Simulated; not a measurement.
**F: energies, forces and stress near the listed structure**

A set of self-consistent runs on F under swapped elements, distortions that keep the symmetry, to map its energy surface near the listed cell.

Computed with an electronic-structure code (DFT PBEsol, scalar-relativistic, plane waves, PAW, unless a step's input says otherwise).

2 further runs of the same task are left out: 1 that didn't finish, 1 set aside as unsound or not needed.

**1. Starting point**

Symmetry: C2/c, No. 15, monoclinic system. Conventional cell: a = 5.500 Å, b = 3.280 Å, c = 7.280 Å, α = 90.00°, β = 102.17°, γ = 90.00°. F (site symmetry 1) has 1 F at 1.49 Å as nearest neighbours.

Structure file:

```cif
data_structure
_symmetry_space_group_name_H-M 'C2/c'
_symmetry_Int_Tables_number 15
_cell_length_a 5.5000
_cell_length_b 3.2800
_cell_length_c 7.2800
_cell_angle_alpha 90.000
_cell_angle_beta 102.170
_cell_angle_gamma 90.000
_cell_volume 128.38
loop_
_atom_site_label
_atom_site_type_symbol
_atom_site_symmetry_multiplicity
_atom_site_Wyckoff_symbol
_atom_site_fract_x
_atom_site_fract_y
_atom_site_fract_z
_atom_site_occupancy
F1 F 8 f 0.78500 0.81700 0.09970 1
```

The structure comes from the Crystallography Open Database.

**2. Substitution of an element, cell strained: F → Br, first probe**

What differs from the listed cell: Br takes all sites of F, and lengths are scaled by 1.663 as a first guess of the size; strain xx, yy, zz, yz, xz, xy = -0.9, -2.8, +4.1, +0.0, +1.0, +0.0 %; atoms moved by 0.10 Å root mean square, at most 0.10 Å.

input.yaml

```yaml
crystal:
  lattice:
    - [4.5316063158, -2.6515340463, 0.046926]
    - [4.5316063158, 2.6515340463, 0.046926]
    - [-2.4075647738, 0.0, 12.30019905]
  atoms:
    - { symbol: Br, position: [0.9792771881, 0.5689133606, 0.1028569028] }
    - { symbol: Br, position: [0.4310866394, 0.0207228119, 0.3971430972] }
    - { symbol: Br, position: [0.0207228119, 0.4310866394, 0.8971430972] }
    - { symbol: Br, position: [0.5689133606, 0.9792771881, 0.6028569028] }
basis:
  ecutwfc: 420
kpoints:
  mp_grid: { grid: [4, 4, 2] }
hamiltonian:
  xc: pbesol
scf:
  occupations: { method: gaussian, width: 0.1 }
output:
  forces: true
  stress: true
  eigenvalues: true
```

Run with:

```bash
$ dft run input.yaml --threads 1 --pin off --max-ram 1331MiB --backend cpu --events-out ev --progress --plain --runs-dir out
```

The program printed (excerpt; [...] marks lines left out):

```text
[...]
SCF converged after 6 iterations
Free energy (F): -10944.187338 eV
[...]
E sigma→0 (E₀):  -10944.187338 eV
Fermi energy:    -3.005518 eV
[...]
--- Forces (eV/Å), atoms counted from 1 ---
  atom   1  Br     0.05310832    -0.43268726    -2.30137245
  atom   2  Br    -0.05310832    -0.43268726     2.30137245
  atom   3  Br    -0.05310832     0.43268726     2.30137245
  atom   4  Br     0.05310832     0.43268726    -2.30137245
[...]
--- Stress (GPa, compression-positive) ---
       -0.069512       0.000000       0.176088
        0.000000      -0.316274      -0.000000
        0.176088      -0.000000      -6.722452
  P = ⅓ Tr σ = -2.3694 GPa (-23.694 kbar)
--- Band table (eV; the first three rows and the last of 14) ---
  k-point 0: bands = ["-17.5593", "-17.5401", "-16.0601", "-16.0244", "-6.8294", "-6.6209", "-4.6943", "-4.6583", "-4.6366", "-4.6318", "-3.5386", "-3.4733", "-3.4397", "-3.4336", "-2.5973", "-2.1064", "2.1350", "2.9432"]
[...]
```

It took 9 s on 1 thread of an x86-64 CPU, shared host; peak memory 0.45 GiB.

**3. One element swapped, cell strained: F → Br**

input.yaml: that of step 2 with these lines changed.

```diff
@@ -13,3 +13,3 @@
 kpoints:
-  mp_grid: { grid: [4, 4, 2] }
+  mp_grid: { grid: [6, 6, 4] }
 hamiltonian:
@@ -17,3 +17,3 @@
 scf:
-  occupations: { method: gaussian, width: 0.1 }
+  occupations: { method: gaussian, width: 0.02 }
 output:
```

Run with:

```bash
$ dft run input.yaml --threads 1 --pin off --max-ram 1331MiB --backend cpu --events-out ev --progress --plain --runs-dir out
```

The program printed (excerpt; [...] marks lines left out):

```text
Warning: RAYON_NUM_THREADS=1 ignored (pool sized by the plan → 1); use --threads N
[...]
Pseudopotentials: kind: paw
Pseudopotential: Br, paw, valence charge 7, recommended cutoff 420 eV (normal), Br.paw
Functional definition: PBEsol
[...]
Crystal: 4 atoms, lattice volume = 296.190 Å³
Basis set: ecut = 420 eV, 5775 PW (Γ), exchange–correlation on 72×72×180 points (8 copies of the dense FFT grid, shifted against one another)
Bands: 18, of which v1, the nominal top of the filled ones, is band 14 counted from 1 (13 counted from 0)
Symmetry: 4 space group operations
Space group: C2/c (ITA 15), of the structure as read, at distance tolerance 6.7e-5 Å
k-points: 47 of 144
[...]
SCF iter   1: F=—  HF=-10944.184617 eV  |F-HF|=—  |Δ(HF+E_count)|=         —  Δρ=9.61e-4  dr2=1.50e-3  ethr=1.77e-3  ⟨swp⟩=7.3  Hψ=4937  notcnv=0
[...]
SCF iter   6: F=-10944.187362 eV  HF=-10944.187362 eV  |F-HF|=3.27e-10  |Δ(HF+E_count)|=   2.30e-7  Δρ=1.96e-6  dr2=9.53e-9  ethr=2.31e-10  ⟨swp⟩=3.7  Hψ=4039  notcnv=0
[...]
SCF converged after 6 iterations
Free energy (F): -10944.187362 eV
[...]
E sigma→0 (E₀):  -10944.187362 eV
Fermi energy:    -3.015456 eV
[...]
--- Forces (eV/Å), atoms counted from 1 ---
  atom   1  Br     0.05312202    -0.43268682    -2.30130931
  atom   2  Br    -0.05312202    -0.43268682     2.30130931
  atom   3  Br    -0.05312202     0.43268682     2.30130931
  atom   4  Br     0.05312202     0.43268682    -2.30130931
[...]
--- Stress (GPa, compression-positive) ---
       -0.069649       0.000000       0.176085
        0.000000      -0.316394      -0.000000
        0.176085      -0.000000      -6.722455
  P = ⅓ Tr σ = -2.3695 GPa (-23.695 kbar)
--- Band table (eV; the first three rows and the last of 47) ---
  k-point 0: bands = ["-17.5593", "-17.5401", "-16.0601", "-16.0244", "-6.8294", "-6.6209", "-4.6943", "-4.6584", "-4.6366", "-4.6318", "-3.5386", "-3.4733", "-3.4397", "-3.4336", "-2.5973", "-2.1064", "2.1350", "2.9432"]
[...]
```

Wall time 24 s (1 thread of an x86-64 CPU, shared host); peak memory 0.55 GiB.

**4. A change within the space group**

The change: strain xx, yy, zz, yz, xz, xy = +0.6, -0.3, -0.7, +0.0, -2.0, +0.0 %; atoms moved by 0.15 Å root mean square, at most 0.15 Å.

input.yaml

```yaml
crystal:
  lattice:
    - [2.765785, -1.6356868, -0.055]
    - [2.765785, 1.6356868, -0.055]
    - [-1.6858570928, 0.0, 7.0984082924]
  atoms:
    - { symbol: F, position: [0.9213638155, 0.6453061382, 0.1029691195] }
    - { symbol: F, position: [0.3546938618, 0.0786361845, 0.3970308805] }
    - { symbol: F, position: [0.0786361845, 0.3546938618, 0.8970308805] }
    - { symbol: F, position: [0.6453061382, 0.9213638155, 0.6029691195] }
basis:
  ecutwfc: 420
kpoints:
  mp_grid: { grid: [10, 10, 4] }
hamiltonian:
  xc: pbesol
scf:
  occupations: { method: gaussian, width: 0.02 }
output:
  forces: true
  stress: true
  eigenvalues: true
```

Run with:

```bash
$ dft run input.yaml --threads 1 --pin off --max-ram 1331MiB --backend cpu --events-out ev --progress --plain --runs-dir out
```

The program printed (excerpt; [...] marks lines left out):

```text
Warning: RAYON_NUM_THREADS=1 ignored (pool sized by the plan → 1); use --threads N
[...]
[... 1 set-up line as earlier in the session ...]
Pseudopotential: F, paw, valence charge 7, recommended cutoff 420 eV (normal), F.paw
[... 1 set-up line as earlier in the session ...]
[...]
Crystal: 4 atoms, lattice volume = 63.922 Å³
Basis set: ecut = 420 eV, 1265 PW (Γ), exchange–correlation on 48×48×100 points (8 copies of the dense FFT grid, shifted against one another)
Bands: 18, of which v1, the nominal top of the filled ones, is band 14 counted from 1 (13 counted from 0)
[... 1 set-up line as earlier in the session ...]
Space group: C2/c (ITA 15), of the structure as read, at distance tolerance 4.0e-5 Å
k-points: 117 of 400
[...]
SCF iter   1: F=—  HF=-3189.437720 eV  |F-HF|=—  |Δ(HF+E_count)|=         —  Δρ=1.01e-2  dr2=2.70e-2  ethr=1.77e-3  ⟨swp⟩=4.3  Hψ=8622  notcnv=0
[...]
SCF iter   6: F=-3189.430721 eV  HF=-3189.430721 eV  |F-HF|=1.86e-9  |Δ(HF+E_count)|=   8.60e-7  Δρ=5.81e-6  dr2=9.68e-9  ethr=3.57e-10  ⟨swp⟩=5.0  Hψ=8296  notcnv=0
[...]
SCF converged after 6 iterations
Free energy (F): -3189.430721 eV
[...]
E sigma→0 (E₀):  -3189.430721 eV
Fermi energy:    -3.721015 eV
[...]
--- Forces (eV/Å), atoms counted from 1 ---
  atom   1  F     -0.09911987    -1.83757697    -3.43413925
  atom   2  F      0.09911987    -1.83757697     3.43413925
  atom   3  F      0.09911987     1.83757697     3.43413925
  atom   4  F     -0.09911987     1.83757697    -3.43413925
[...]
--- Stress (GPa, compression-positive) ---
        0.113724       0.000000      -0.090801
        0.000000      -6.568739      -0.000000
       -0.090802      -0.000000     -26.921896
  P = ⅓ Tr σ = -11.1256 GPa (-111.256 kbar)
--- Band table (eV; the first three rows and the last of 117) ---
  k-point 0: bands = ["-26.5438", "-26.3548", "-23.2735", "-22.9412", "-9.3242", "-8.6340", "-6.0730", "-6.0510", "-5.9677", "-5.8915", "-4.5692", "-4.5088", "-4.3921", "-4.1861", "-3.2740", "-2.5276", "5.7090", "8.3953"]
[...]
```

Wall time 9.8 s (1 thread of an x86-64 CPU, shared host); peak memory 0.4 GiB.

**5. A change within the space group**

Against the listed cell: strain xx, yy, zz, yz, xz, xy = +3.0, +6.8, -0.7, +0.0, -6.0, +0.0 %; atoms moved by 0.03 Å root mean square, at most 0.03 Å.

input.yaml

```yaml
crystal:
  lattice:
    - [2.833105, -1.7516676, -0.165]
    - [2.833105, 1.7516676, -0.165]
    - [-2.0080826384, 0.0, 7.1553137667]
  atoms:
    - { symbol: F, position: [0.975514144, 0.600785281, 0.1029772846] }
    - { symbol: F, position: [0.399214719, 0.024485856, 0.3970227154] }
    - { symbol: F, position: [0.024485856, 0.399214719, 0.8970227154] }
    - { symbol: F, position: [0.600785281, 0.975514144, 0.6029772846] }
basis:
  ecutwfc: 420
kpoints:
  mp_grid: { grid: [10, 10, 4] }
hamiltonian:
  xc: pbesol
scf:
  occupations: { method: gaussian, width: 0.02 }
output:
  forces: true
  stress: true
  eigenvalues: true
```

Run with:

```bash
$ dft run input.yaml --threads 1 --pin off --max-ram 1331MiB --backend cpu --events-out ev --progress --plain --runs-dir out
```

The program printed (excerpt; [...] marks lines left out):

```text
Warning: RAYON_NUM_THREADS=1 ignored (pool sized by the plan → 1); use --threads N
[...]
[... 3 set-up lines as earlier in the session ...]
[...]
Crystal: 4 atoms, lattice volume = 69.858 Å³
Basis set: ecut = 420 eV, 1367 PW (Γ), exchange–correlation on 48×48×100 points (8 copies of the dense FFT grid, shifted against one another)
Bands: 18, of which v1, the nominal top of the filled ones, is band 14 counted from 1 (13 counted from 0)
[... 1 set-up line as earlier in the session ...]
Space group: C2/c (ITA 15), of the structure as read, at distance tolerance 4.1e-5 Å
k-points: 117 of 400
[...]
SCF iter   1: F=—  HF=-3190.262432 eV  |F-HF|=—  |Δ(HF+E_count)|=         —  Δρ=8.91e-3  dr2=2.56e-2  ethr=1.77e-3  ⟨swp⟩=4.3  Hψ=8630  notcnv=0
[...]
SCF iter   6: F=-3190.256559 eV  HF=-3190.256559 eV  |F-HF|=5.03e-10  |Δ(HF+E_count)|=   4.23e-7  Δρ=2.68e-6  dr2=2.31e-9  ethr=1.88e-10  ⟨swp⟩=2.0  Hψ=7113  notcnv=0
[...]
SCF converged after 6 iterations
Free energy (F): -3190.256559 eV
[...]
E sigma→0 (E₀):  -3190.256559 eV
Fermi energy:    -3.486107 eV
[...]
--- Forces (eV/Å), atoms counted from 1 ---
  atom   1  F     -0.03415579    -0.84427969    -2.72538128
  atom   2  F      0.03415579    -0.84427969     2.72538128
  atom   3  F      0.03415579     0.84427969     2.72538128
  atom   4  F     -0.03415579     0.84427969    -2.72538128
[...]
--- Stress (GPa, compression-positive) ---
        0.087615       0.000000      -0.143922
        0.000000      -1.711626      -0.000000
       -0.143928      -0.000000     -18.376484
  P = ⅓ Tr σ = -6.6668 GPa (-66.668 kbar)
--- Band table (eV; the first three rows and the last of 117) ---
  k-point 0: bands = ["-27.8270", "-27.6870", "-23.2378", "-22.9118", "-10.3254", "-9.5801", "-7.0642", "-7.0013", "-6.9853", "-6.8214", "-4.6579", "-4.6119", "-4.5320", "-4.3391", "-2.6331", "-1.7778", "4.8771", "7.2034"]
[...]
```

Run time: 10 s. Hardware: 1 thread of an x86-64 CPU, shared host; peak memory 0.41 GiB.

(Part 1 of 2 ends here.)
